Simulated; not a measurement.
# AgPt3: stress in a strained cell

AgPt3 is deformed so: zz strain of +2 %. What stress and forces result, by LAPW, PAW and all-electron datasets made for the crystal?

Program: an electronic-structure code. Level of theory: DFT LDA, scalar-relativistic. These are calculated values, not measurements.

### Step 1. The structure to begin with

Symmetry: Pm-3m, No. 221, cubic system. The conventional cell has a = 3.900 Å, b = 3.900 Å, c = 3.900 Å, α = 90.00°, β = 90.00°, γ = 90.00°. Ag (site symmetry m-3m) is surrounded by 12 Pt at 2.76 Å. Pt (site symmetry 4/mmm) is surrounded by 4 Ag at 2.76 Å and 8 Pt at 2.76 Å.

As a file:

```cif
data_structure
_symmetry_space_group_name_H-M 'Pm-3m'
_symmetry_Int_Tables_number 221
_cell_length_a 3.9000
_cell_length_b 3.9000
_cell_length_c 3.9000
_cell_angle_alpha 90.000
_cell_angle_beta 90.000
_cell_angle_gamma 90.000
_cell_volume 59.32
loop_
_atom_site_label
_atom_site_type_symbol
_atom_site_symmetry_multiplicity
_atom_site_Wyckoff_symbol
_atom_site_fract_x
_atom_site_fract_y
_atom_site_fract_z
_atom_site_occupancy
Ag1 Ag 1 a 0.00000 0.00000 0.00000 1
Pt1 Pt 3 c 0.00000 0.50000 0.50000 1
```

The file gives the conventional cell by its symmetry; the runs use the cell typed in the input.

Atoms are numbered in the order of the input: Ag1, Pt2, Pt3, Pt4.

### Step 2. After the deformation

Space group Pm-3m before, P4/mmm after.

### Step 3. All-electron LAPW

Contents of input.yaml:

```yaml
crystal:
  lattice:
    - [3.9, 0.0, 0.0]
    - [0.0, 3.9, 0.0]
    - [0.0, 0.0, 3.978]
  atoms:
    - { symbol: Ag, position: [0.0, 0.0, 0.0] }
    - { symbol: Pt, position: [0.0, 0.5, 0.5] }
    - { symbol: Pt, position: [0.5, 0.0, 0.5] }
    - { symbol: Pt, position: [0.5, 0.5, 0.0] }
kpoints:
  mp_grid: { grid: [9, 9, 9] }
  band_path:
    path:
      - [0.0, 0.0, 0.0]
      - [0.0, 0.5, 0.0]
      - [0.5, 0.5, 0.0]
      - [0.0, 0.0, 0.0]
      - [0.0, 0.0, 0.5]
      - [0.0, 0.5, 0.5]
      - [0.5, 0.5, 0.5]
      - [0.0, 0.0, 0.5]
      - [0.0, 0.5, 0.0]
    npoints: 5
scf:
  occupations: { method: fermi_dirac, width: 0.08 }
hamiltonian:
  xc: lda
  pseudopotentials: { kind: all_electron, lapw: { basis_error: 0.0005 } }
output:
  forces: true
  stress: true
  eigenvalues: true
```

Started as:

```sh
> dft run input.yaml --threads 1 --pin off --max-ram 4096MiB --backend cpu --events-out ev --progress --plain --runs-dir out
```

Standard output, cut to the lines that bear on the results:

```text
LAPW: plane waves up to 8.785 Å⁻¹, error target 5.0e-4 eV per atom; small_component_spin mean_spin; Ag in spheres of 1.379 Å, 29 of its electrons in bands, Dirac shells []; Pt in spheres of 1.379 Å, 42 of its electrons in bands, Dirac shells []
[...]
Pseudopotentials: kind: all_electron
Pseudopotential: Ag, LAPW, valence charge 29, Koelling and Harmon's equation, gaussian nucleus
Pseudopotential: Pt, LAPW, valence charge 42, Koelling and Harmon's equation, gaussian nucleus
Functional definition: SPW92
[...]
Crystal: 4 atoms, lattice volume = 60.505 Å³
Basis set: ecut = 294.0714689400205 eV, 707 PW (Γ), exchange–correlation at level 2
Bands: 93, of which v1, the nominal top of the filled ones, is band 78 counted from 1 (77 counted from 0)
Symmetry: 16 space group operations
Space group: P4/mmm (ITA 123), of the structure as read, at distance tolerance 3.9e-5 Å
k-points: 75 of 729
[...]
SCF iter   1: F=—  HF=-1646563.907868 eV  |F-HF|=—  |Δ(HF+E_count)|=         —  Δρ=3.04e-2  dr2=3.02e-1  ethr=1.95e-4  ⟨swp⟩=2.9  Hψ=43120  notcnv=0
[...]
the basis was enlarged: its passes take 1.4 MiB over the memory plan, 1 of 1 planned eigensolver slots
[...]
SCF iter  13: F=-1646562.426362 eV  HF=-1646562.426362 eV  |F-HF|=3.66e-8  |Δ(HF+E_count)|=   2.14e-8  Δρ=3.77e-6  dr2=7.34e-9  ethr=1.99e-11 (applied; sched 8.04e-12)  ⟨swp⟩=2.0  Hψ=20364  notcnv=0
[...]
NSCF: frozen V_eff on 41 k-points
SCF converged after 13 iterations
Free energy (F): -1646562.426362 eV
[...]
E sigma→0 (E₀):  -1646562.390533 eV
Entropy (-TS):   -0.071656 eV (-17.914 meV/atom)
Fermi energy:    26.384542 eV
[...]
--- Forces (eV/Å), atoms counted from 1 ---
  atom   1  Ag    -0.00000000     0.00000000     0.00000000
  atom   2  Pt     0.00000000     0.00000000     0.00000000
  atom   3  Pt     0.00000000    -0.00000000    -0.00000000
  atom   4  Pt    -0.00000000    -0.00000000    -0.00000000
[...]
--- Stress (GPa, compression-positive) ---
       -2.047861      -0.000000      -0.000000
       -0.000000      -2.047861      -0.000000
       -0.000000      -0.000000      -4.227431
  P = ⅓ Tr σ = -2.7744 GPa (-27.744 kbar)
--- Band table (eV; the first three rows and the last of 75) ---
[...]
```

Run time: 3.8 min. Hardware: 1 thread of Arm Neoverse V2, shared host; peak memory 1.3 GiB.

Result: pressure -2.77 GPa; no gap.

### Step 4. Frozen-core PAW

Contents of input.yaml:

```yaml
crystal:
  lattice:
    - [3.9, 0.0, 0.0]
    - [0.0, 3.9, 0.0]
    - [0.0, 0.0, 3.978]
  atoms:
    - { symbol: Ag, position: [0.0, 0.0, 0.0] }
    - { symbol: Pt, position: [0.0, 0.5, 0.5] }
    - { symbol: Pt, position: [0.5, 0.0, 0.5] }
    - { symbol: Pt, position: [0.5, 0.5, 0.0] }
kpoints:
  mp_grid: { grid: [9, 9, 9] }
scf:
  occupations: { method: fermi_dirac, width: 0.08 }
hamiltonian:
  xc: lda
  pseudopotentials: { kind: paw }
output:
  forces: true
  stress: true
  eigenvalues: true
  efg: { contact_densities: true }
```

Started as:

```sh
> dft run input.yaml --threads 1 --pin off --max-ram 4096MiB --backend cpu --events-out ev --progress --plain --runs-dir out
```

Standard output, cut to the lines that bear on the results:

```text
Ag, Pt: output.efg is read without spin–orbit coupling, which moves field gradients at and beside such atoms by some per cent and up to a factor of two; PAW files take it under magnetization.noncollinear and magnetization.spin_orbit
[...]
Pseudopotentials: kind: paw
Pseudopotential: Ag, paw, valence charge 19, recommended cutoff 420 eV (normal)
Pseudopotential: Pt, paw, valence charge 18, recommended cutoff 420 eV (normal)
Functional definition: SPW92
[...]
Crystal: 4 atoms, lattice volume = 60.505 Å³
Basis set: ecut = 420 eV, 1197 PW (Γ)
Bands: 44, of which v1, the nominal top of the filled ones, is band 37 counted from 1 (36 counted from 0)
Symmetry: 16 space group operations
Space group: P4/mmm (ITA 123), of the structure as read, at distance tolerance 3.9e-5 Å
k-points: 75 of 729
[...]
--- Stress (GPa, compression-positive) ---
       -2.059608      -0.000000      -0.000000
       -0.000000      -2.059608      -0.000000
       -0.000000      -0.000000      -4.235618
  P = ⅓ Tr σ = -2.7849 GPa (-27.849 kbar)
--- PAW observables at the nuclei: V_zz in 10²¹ V/m², potentials from the cell's mean, atoms counted from 1 ---
  atom   1  Ag V_zz =    +0.137136   η = 0.0000   by run symmetry: allowed
            electrostatic potential = -7491.199001 V   contact ρ = 944548.463190 e/Å³
  atom   2  Pt V_zz =    +0.778107   η = 0.8701   by run symmetry: allowed
            electrostatic potential = -16127.421424 V   contact ρ = 12038548.922746 e/Å³
  atom   3  Pt V_zz =    +0.778107   η = 0.8701   by run symmetry: allowed
            electrostatic potential = -16127.421424 V   contact ρ = 12038548.922746 e/Å³
  atom   4  Pt V_zz =    +1.937140   η = 0.0000   by run symmetry: allowed
            electrostatic potential = -16127.428770 V   contact ρ = 12038543.210116 e/Å³
--- Band table (eV; the first three rows and the last of 75) ---
[...]
```

Wall time 8.7 s (1 thread of Arm Neoverse V2, shared host); peak memory 0.47 GiB.

This run gives: pressure -2.78 GPa; no gap; Vzz Ag1 0.14 (η = 0.00), Pt2 0.78 (η = 0.87), Pt4 1.94 (η = 0.00) (10²¹ V/m²).

### Step 5. All-electron PAW on datasets made for the crystal

Changes to input.yaml since step 4:

```diff
@@ -16,3 +16,3 @@
   xc: lda
-  pseudopotentials: { kind: paw }
+  pseudopotentials: { kind: all_electron, datasets: crystal }
 output:
```

Started as:

```sh
> dft run input.yaml --threads 1 --pin off --max-ram 4096MiB --backend cpu --events-out ev --progress --plain --runs-dir out
```

Standard output, cut to the lines that bear on the results:

```text
[...]
Ag, Pt: output.efg is read without spin–orbit coupling, which moves field gradients at and beside such atoms by some per cent and up to a factor of two; PAW files take it under magnetization.noncollinear and magnetization.spin_orbit
[...]
Pseudopotentials: kind: all_electron
Pseudopotential: Ag, paw, valence charge 19, recommended cutoff 260 eV (normal), Koelling and Harmon's equation, gaussian nucleus
Pseudopotential: Pt, paw, valence charge 18, recommended cutoff 260 eV (normal), Koelling and Harmon's equation, gaussian nucleus
Functional definition: SPW92
[...]
Crystal: 4 atoms, lattice volume = 60.505 Å³
Basis set: ecut = 260 eV, 595 PW (Γ)
Bands: 44, of which v1, the nominal top of the filled ones, is band 37 counted from 1 (36 counted from 0)
Symmetry: 16 space group operations
Space group: P4/mmm (ITA 123), of the structure as read, at distance tolerance 3.9e-5 Å
[...]
--- Stress (GPa, compression-positive) ---
       -2.047049      -0.000000      -0.000000
       -0.000000      -2.047049      -0.000000
       -0.000000      -0.000000      -4.226332
  P = ⅓ Tr σ = -2.7735 GPa (-27.735 kbar)
--- PAW observables at the nuclei: V_zz in 10²¹ V/m², potentials from the cell's mean, atoms counted from 1 ---
  atom   1  Ag V_zz =    +0.140072   η = 0.0000   by run symmetry: allowed
            electrostatic potential = -7487.056387 V   contact ρ = 944529.395946 e/Å³
  atom   2  Pt V_zz =    +0.763985   η = 0.9427   by run symmetry: allowed
            electrostatic potential = -16120.973967 V   contact ρ = 12031188.675487 e/Å³
  atom   3  Pt V_zz =    +0.763985   η = 0.9427   by run symmetry: allowed
            electrostatic potential = -16120.973969 V   contact ρ = 12031188.675609 e/Å³
  atom   4  Pt V_zz =    +1.958349   η = 0.0000   by run symmetry: allowed
            electrostatic potential = -16120.981324 V   contact ρ = 12031183.005631 e/Å³
--- Band table (eV; the first three rows and the last of 75) ---
[...]
```

Run time: 47 s. Hardware: 1 thread of Arm Neoverse V2, shared host; peak memory 1.2 GiB.

This run gives: pressure -2.77 GPa; no gap; Vzz Ag1 0.14 (η = 0.00), Pt2 0.76 (η = 0.94), Pt4 1.96 (η = 0.00) (10²¹ V/m²).

### Step 6. Side by side

Stress (GPa, compression positive):

| method | xx | yy | zz | yz | xz | xy |
| --- | --- | --- | --- | --- | --- | --- |
| LAPW | -2.05 | -2.05 | -4.23 | 0.00 | 0.00 | 0.00 |
| PAW | -2.06 | -2.06 | -4.24 | 0.00 | 0.00 | 0.00 |
| crystal datasets | -2.05 | -2.05 | -4.23 | 0.00 | 0.00 | 0.00 |

| method | pressure (GPa) | Vzz Ag1 (10²¹ V/m²) | Vzz Pt2 (10²¹ V/m²) | Vzz Pt4 (10²¹ V/m²) | SCF cycles, by the record's count |
| --- | --- | --- | --- | --- | --- |
| LAPW | -2.77 | – | – | – | 13 |
| PAW | -2.78 | 0.14 | 0.78 | 1.94 | 6 |
| crystal datasets | -2.77 | 0.14 | 0.76 | 1.96 | 12 |

### Step 7. Outcome

```
                                 quantity                                              value
                                 pressure  LAPW -2.77, PAW -2.78, crystal datasets -2.77 GPa
largest shear or deviatoric stress (LAPW)                                           1.45 GPa
```

**Reading.** The largest part of the stress beyond the pressure is 1.45 GPa in size, in the zz component; the atoms are carried along and not relaxed. No run of the undeformed cell stands beside it, so pressure and stress hold what the given cell had before the change, as far as its symmetry allows. PAW: stress within 0.02 GPa of LAPW. Crystal datasets: stress within 0.01 GPa of LAPW. Spin-orbit coupling is left out, though the cell holds Pt; in elements this heavy it can shift bands and gaps by tenths of an eV.
